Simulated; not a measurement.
# C₂H₅ClFNSi: one molecule under many settings, part 2 of 2

Gaussian basis; the settings change from run to run. Earlier steps stand in the parts before.

### Step 6. wPBEh/6-31G

This run has atoms shaken by 0.15 Å.

in.yaml reads:

```yaml
crystal:
  periodic: [false, false, false]
  atoms:
    - {symbol: C, position_ang: [-1.147328, -1.169361, 0.458261]}
    - {symbol: C, position_ang: [-1.299384, -0.237355, 0.371679]}
    - {symbol: Si, position_ang: [0.011468, 0.946136, -0.109319]}
    - {symbol: N, position_ang: [1.435424, -0.183555, -0.628214]}
    - {symbol: F, position_ang: [1.001683, 1.865272, 1.188326]}
    - {symbol: Cl, position_ang: [-0.200836, 2.191884, -1.575460]}
    - {symbol: H, position_ang: [-1.951387, -1.565573, 1.057090]}
    - {symbol: H, position_ang: [-0.270433, -1.805651, 0.893901]}
    - {symbol: H, position_ang: [-2.015314, 0.512419, 0.479637]}
    - {symbol: H, position_ang: [2.586057, 0.018125, -0.761527]}
    - {symbol: H, position_ang: [1.568574, -0.833910, -1.322521]}
basis:
  gaussian: {orbitals: 6-31G}
hamiltonian: {xc: {name: wPBEh}}
output: {forces: true}
```

Command:

```bash
$ dft run in.yaml --threads 4 --pin off --events-out ev --progress --plain --max-ram 10444MiB
```

Standard output (excerpt; [...] marks lines left out):

```text
Functional definition: wPBEh
  name "wPBEh"
  cite "Heyd, Scuseria & Ernzerhof, J. Chem. Phys. 118, 8207 (2003) doi:10.1063/1.1564060"
  cite "Krukau, Vydrov, Izmaylov & Scuseria, J. Chem. Phys. 125, 224106 (2006) doi:10.1063/1.2404663"
  cite "Heyd & Scuseria, J. Chem. Phys. 120, 7274 (2004) doi:10.1063/1.1668634"
  cite "Ernzerhof & Perdew, J. Chem. Phys. 109, 3313 (1998) doi:10.1063/1.476928"
  cite "Perdew, Burke & Ernzerhof, Phys. Rev. Lett. 77, 3865 (1996) doi:10.1103/PhysRevLett.77.3865"
  parent pbe
[...]
900 factors; integrals over basis functions are off by at most 2.2e-4 eV
120 factors; integrals over basis functions are off by at most 2.4e-7 eV
[...]
mean field -26734.14964649 eV, -982.4618784511 hartree, gradient 1.3e-5 eV, S^2 0.000000; 0 other end points of the search recorded, 0 dependent functions left out
[...]
Atom 1 at    -1.299384    -0.237355     0.371679 Å, force    -9.372669    75.205482    -9.412811 eV/Å
Atom 2 at     0.011468     0.946136    -0.109319 Å, force     8.809501    -2.942741     3.593208 eV/Å
Atom 3 at     1.435424    -0.183555    -0.628214 Å, force     3.727103     2.945681     1.372460 eV/Å
Atom 4 at     1.001683     1.865272     1.188326 Å, force    -2.204077    -1.313810    -1.887585 eV/Å
Atom 5 at    -0.200836     2.191884    -1.575460 Å, force    -1.315705     3.865732    -3.829865 eV/Å
Atom 6 at    -1.951387    -1.565573     1.057090 Å, force    -1.261259    -2.445843    -0.460401 eV/Å
Atom 7 at    -0.270433    -1.805651     0.893901 Å, force    -0.718829     0.914060    -2.613197 eV/Å
Atom 8 at    -2.015314     0.512419     0.479637 Å, force    -2.979877    -0.192308     0.415468 eV/Å
Atom 9 at     2.586057     0.018125    -0.761527 Å, force    -3.896344     1.078767     1.937671 eV/Å
Atom 10 at     1.568574    -0.833910    -1.322521 Å, force    -2.087136    -2.753253    -2.299262 eV/Å
Dipole moment:    -0.492576    -0.590449    -0.137280 e Å
```

It took 1.4 s on 4 threads of Arm Neoverse V2, shared host.

Largest force 76.370 eV/Å, dipole 3.75 D.

### Step 7. r2SCAN/aug-cc-pVDZ

This run has coordinates scaled by 0.92, finite nuclei, D4 dispersion, the search for lower states set to light.

in.yaml reads:

```yaml
crystal:
  periodic: [false, false, false]
  atoms:
    - {symbol: C, position_ang: [-1.043013, -1.149646, 0.680843]}
    - {symbol: C, position_ang: [-1.066180, 0.031003, 0.357484]}
    - {symbol: Si, position_ang: [0.325776, 0.849116, -0.148134]}
    - {symbol: N, position_ang: [1.461468, -0.141198, -0.547060]}
    - {symbol: F, position_ang: [0.890456, 1.694985, 0.905418]}
    - {symbol: Cl, position_ang: [-0.193992, 2.051199, -1.515068]}
    - {symbol: H, position_ang: [-1.866042, -1.635849, 0.972443]}
    - {symbol: H, position_ang: [-0.193964, -1.676187, 0.669159]}
    - {symbol: H, position_ang: [-1.936523, 0.524134, 0.382019]}
    - {symbol: H, position_ang: [2.343611, 0.139119, -0.494003]}
    - {symbol: H, position_ang: [1.338661, -0.739024, -1.244150]}
basis:
  gaussian: {orbitals: aug-cc-pVDZ, nuclear_model: gaussian}
hamiltonian: {xc: {name: r2SCAN}, dispersion: d4}
scf: {lower_state_search: light}
output: {forces: true}
```

Launched as before.

Standard output (excerpt; [...] marks lines left out):

```text
Functional definition: r2SCAN
  name "r2SCAN"
  cite "Furness, Kaplan, Ning, Perdew & Sun, J. Phys. Chem. Lett. 11, 8208 (2020) doi:10.1021/acs.jpclett.0c02405"
  cite "Furness, Kaplan, Ning, Perdew & Sun, J. Phys. Chem. Lett. 11, 9248 (2020) doi:10.1021/acs.jpclett.0c03077"
  parent r2scan
[...]
1852 factors; their error is unknown
[...]
mean field -26758.81956096 eV, -983.3684810860 hartree, gradient 2.7e-5 eV, S^2 0.000000; 0 other end points of the search recorded, 0 dependent functions left out
[...]
reference -26758.81960156 eV, -983.3684825780 hartree; 32, 32 occupied and 159, 159 virtual orbitals, 1852 factors
Total energy: -26758.89428265 eV, -983.3712270575 hartree
Atom 0 at    -1.043013    -1.149646     0.680843 Å, force    -0.168624    -5.286919     1.479179 eV/Å
Atom 1 at    -1.066180     0.031003     0.357484 Å, force    -0.452682     5.116798    -1.255633 eV/Å
Atom 2 at     0.325776     0.849116    -0.148134 Å, force    -3.136436    -1.435307    -2.011235 eV/Å
Atom 3 at     1.461468    -0.141198    -0.547060 Å, force     1.100650    -2.599945     1.413773 eV/Å
Atom 4 at     0.890456     1.694985     0.905418 Å, force     3.499089     5.217995     6.621992 eV/Å
Atom 5 at    -0.193992     2.051199    -1.515068 Å, force    -1.576395     3.664148    -4.232001 eV/Å
Atom 6 at    -1.866042    -1.635849     0.972443 Å, force    -3.520132    -2.286454     1.321911 eV/Å
Atom 7 at    -0.193964    -1.676187     0.669159 Å, force     3.616383    -2.460889    -0.004689 eV/Å
Atom 8 at    -1.936523     0.524134     0.382019 Å, force    -3.763360     2.165991     0.120234 eV/Å
Atom 9 at     2.343611     0.139119    -0.494003 Å, force     4.939472     1.389100     0.326358 eV/Å
Atom 10 at     1.338661    -0.739024    -1.244150 Å, force    -0.537964    -3.484518    -3.779888 eV/Å
Dipole moment:     0.081372    -0.440572    -0.088671 e Å
```

It took 5.5 s on 4 threads of Arm Neoverse V2, shared host.

Largest force 9.128 eV/Å, dipole 2.19 D.

### Step 8. PBE0/6-31++G**

in.yaml reads:

```yaml
crystal:
  periodic: [false, false, false]
  atoms:
    - {symbol: C, position_ang: [-1.133710, -1.249615, 0.740047]}
    - {symbol: C, position_ang: [-1.158891, 0.033698, 0.388570]}
    - {symbol: Si, position_ang: [0.354104, 0.922952, -0.161016]}
    - {symbol: N, position_ang: [1.588552, -0.153476, -0.594631]}
    - {symbol: F, position_ang: [0.967887, 1.842375, 0.984150]}
    - {symbol: Cl, position_ang: [-0.210861, 2.229564, -1.646813]}
    - {symbol: H, position_ang: [-2.028306, -1.778097, 1.057003]}
    - {symbol: H, position_ang: [-0.210831, -1.821943, 0.727347]}
    - {symbol: H, position_ang: [-2.104916, 0.569711, 0.415238]}
    - {symbol: H, position_ang: [2.547403, 0.151216, -0.536959]}
    - {symbol: H, position_ang: [1.455067, -0.803287, -1.352337]}
basis:
  gaussian: {orbitals: "6-31++G**"}
hamiltonian: {xc: {name: PBE0}}
output: {forces: true}
```

The command is unchanged.

Standard output (excerpt; [...] marks lines left out):

```text
Functional definition: PBE0
  name "PBE0"
  cite "Adamo & Barone, J. Chem. Phys. 110, 6158 (1999) doi:10.1063/1.478522"
  cite "Perdew, Burke & Ernzerhof, Phys. Rev. Lett. 77, 3865 (1996) doi:10.1103/PhysRevLett.77.3865"
  parent pbe
[...]
1333 factors; integrals over basis functions are off by at most 1.2e-3 eV
[...]
mean field -26751.56979336 eV, -983.1020570407 hartree, gradient 2.9e-5 eV, S^2 0.000000; 0 other end points of the search recorded, 0 dependent functions left out
[...]
reference -26751.56986837 eV, -983.1020597974 hartree; 32, 32 occupied and 120, 120 virtual orbitals, 1333 factors
Total energy: -26751.56986837 eV, -983.1020597974 hartree
Atom 0 at    -1.133710    -1.249615     0.740047 Å, force     0.014035    -0.391873     0.099483 eV/Å
Atom 1 at    -1.158891     0.033698     0.388570 Å, force    -0.082645     0.341716    -0.080975 eV/Å
Atom 2 at     0.354104     0.922952    -0.161016 Å, force    -0.432190    -0.327619    -0.356510 eV/Å
Atom 3 at     1.588552    -0.153476    -0.594631 Å, force     0.148007    -0.151455    -0.035379 eV/Å
Atom 4 at     0.967887     1.842375     0.984150 Å, force     0.342895     0.494119     0.594103 eV/Å
Atom 5 at    -0.210861     2.229564    -1.646813 Å, force    -0.050792     0.168244    -0.181078 eV/Å
Atom 6 at    -2.028306    -1.778097     1.057003 Å, force    -0.062857    -0.040443     0.026873 eV/Å
Atom 7 at    -0.210831    -1.821943     0.727347 Å, force     0.062644    -0.060896     0.007675 eV/Å
Atom 8 at    -2.104916     0.569711     0.415238 Å, force    -0.074786     0.045819     0.002320 eV/Å
Atom 9 at     2.547403     0.151216    -0.536959 Å, force     0.132002     0.026246     0.012524 eV/Å
Atom 10 at     1.455067    -0.803287    -1.352337 Å, force     0.003688    -0.103857    -0.089036 eV/Å
Dipole moment:     0.052227    -0.590471    -0.085349 e Å
```

Run time: 2.6 s. Hardware: 4 threads of Arm Neoverse V2, shared host.

Largest force 0.845 eV/Å, dipole 2.88 D.

### Step 9. RPA/pcseg-2

This run has correlated electrons set to all.

Changes to in.yaml since step 8:

```diff
@@ -15,4 +15,4 @@
 basis:
-  gaussian: {orbitals: "6-31++G**"}
-hamiltonian: {xc: {name: PBE0}}
-output: {forces: true}
+  gaussian: {orbitals: pcseg-2}
+hamiltonian: {xc: {name: HF}}
+correlation: {method: rpa, electrons: all}
```

The command is unchanged.

Standard output:

```text
Functional definition: HF
  name "HF"
  cite "Fock, Z. Phys. 61, 126 (1930) doi:10.1007/BF01340294"
  parent pbe
  exchange = exact_x
  correlation = 0
1556 factors; integrals over basis functions are off by at most 1.1e-3 eV
mean field evaluation 1: about -26695.9835 eV, gradient 4.7e1 eV
mean field evaluation 2: about -26696.2196 eV, gradient 4.7e1 eV
mean field evaluation 4: about -26700.7224 eV, gradient 3.8e0 eV
mean field evaluation 8: about -26700.7761 eV, gradient 2.0e-1 eV
mean field -26700.77624210 eV, -981.2354284610 hartree, gradient 1.4e-6 eV, S^2 0.000000; 0 other end points of the search recorded, 0 dependent functions left out
reference -26700.77624210 eV, -981.2354284610 hartree; 32, 32 occupied and 226, 226 virtual orbitals, 1556 factors
Total energy: -26739.50531429 eV, -982.6586956124 hartree
```

Run time: 6 s. Hardware: 4 threads of Arm Neoverse V2, shared host; peak memory 0.66 GiB.

### Step 10. BHLYP/cc-pVDZ

Options: D4 dispersion.

Changes to in.yaml since step 9:

```diff
@@ -15,4 +15,4 @@
 basis:
-  gaussian: {orbitals: pcseg-2}
-hamiltonian: {xc: {name: HF}}
-correlation: {method: rpa, electrons: all}
+  gaussian: {orbitals: cc-pVDZ}
+hamiltonian: {xc: {name: BHLYP}, dispersion: d4}
+output: {forces: true}
```

Launched as before.

Standard output (excerpt; [...] marks lines left out):

```text
Functional definition: BHLYP
  name "BHLYP"
  cite "Becke, J. Chem. Phys. 98, 1372 (1993) doi:10.1063/1.464304"
  cite "Becke, Phys. Rev. A 38, 3098 (1988) doi:10.1103/PhysRevA.38.3098"
  cite "Lee, Yang & Parr, Phys. Rev. B 37, 785 (1988) doi:10.1103/PhysRevB.37.785"
[...]
1120 factors; integrals over basis functions are off by at most 1.3e-3 eV
[...]
mean field -26763.20805228 eV, -983.5297551673 hartree, gradient 2.6e-5 eV, S^2 0.000000; 0 other end points of the search recorded, 0 dependent functions left out
[...]
reference -26763.20822284 eV, -983.5297614353 hartree; 32, 32 occupied and 85, 85 virtual orbitals, 1120 factors
Total energy: -26763.57713500 eV, -983.5433187072 hartree
Atom 0 at    -1.133710    -1.249615     0.740047 Å, force     0.014785    -0.000821     0.004547 eV/Å
Atom 1 at    -1.158891     0.033698     0.388570 Å, force    -0.102682    -0.044289     0.048165 eV/Å
Atom 2 at     0.354104     0.922952    -0.161016 Å, force    -0.611120    -0.895497    -0.648170 eV/Å
Atom 3 at     1.588552    -0.153476    -0.594631 Å, force     0.273712    -0.278733    -0.030862 eV/Å
Atom 4 at     0.967887     1.842375     0.984150 Å, force     0.546016     0.841191     1.021741 eV/Å
Atom 5 at    -0.210861     2.229564    -1.646813 Å, force    -0.111181     0.319275    -0.337729 eV/Å
Atom 6 at    -2.028306    -1.778097     1.057003 Å, force    -0.023866    -0.006580     0.005677 eV/Å
Atom 7 at    -0.210831    -1.821943     0.727347 Å, force     0.028498    -0.001664    -0.011729 eV/Å
Atom 8 at    -2.104916     0.569711     0.415238 Å, force    -0.017048     0.019210    -0.003141 eV/Å
Atom 9 at     2.547403     0.151216    -0.536959 Å, force    -0.010965     0.014574    -0.041106 eV/Å
Atom 10 at     1.455067    -0.803287    -1.352337 Å, force     0.013851     0.033334    -0.007393 eV/Å
Dipole moment:     0.070774    -0.592418    -0.106259 e Å
```

It took 1.9 s on 4 threads of Arm Neoverse V2, shared host.

Largest force 1.432 eV/Å, dipole 2.91 D.

### Step 11. All runs side by side

| level | charge | multiplicity | geometry | functions | energy (eV) | time |
| --- | --- | --- | --- | --- | --- | --- |
| B2PLYP/cc-pVTZ | 0 | 1 | shaken | 258 | -26753.258 | 18 s |
| r2SCAN/def2-SVP | 0 | 1 | shaken | 117 | -26749.533 | 2.5 s |
| PBE0-DH/def2-TZVP | 0 | 3 | scaled | 228 | -26747.828 | 25 s |
| wB97X/def2-TZVPP | 0 | 3 | relaxed | 278 | -26763.968 | 24 s |
| wPBEh/6-31G | 0 | 1 | shaken | 72 | -26734.150 | 1.4 s |
| r2SCAN/aug-cc-pVDZ | 0 | 1 | scaled | 191 | -26758.894 | 5.5 s |
| PBE0/6-31++G** | 0 | 1 | relaxed | 152 | -26751.570 | 2.6 s |
| RPA/pcseg-2 | 0 | 1 | relaxed | 258 | -26739.505 | 6 s |
| BHLYP/cc-pVDZ | 0 | 1 | relaxed | 117 | -26763.577 | 1.9 s |

### Step 12. Summary of results

The summary covers parts 1 to 2.

| quantity | value |
| --- | --- |
| runs | 9 |
| quickest | wPBEh/6-31G, 1.4 s |
| slowest | PBE0-DH/def2-TZVP, 25 s |
| spread of total energies, same state and geometry | 24.1 eV |
| dipole, same state and geometry | 2.88 to 2.91 D |

In words: Run time spans a factor of 17, from wPBEh/6-31G to PBE0-DH/def2-TZVP. The jobs differ in tasks and options as well as level. Total energies at one charge and spin differ by 24 eV between levels, so only differences within one level mean anything. At the PBE0-D4/def2-TZVP geometry and in the same state, the sound runs without point charges leave forces up to 1.43 eV/Å (BHLYP/cc-pVDZ), against 76.4 eV/Å where the atoms were moved.
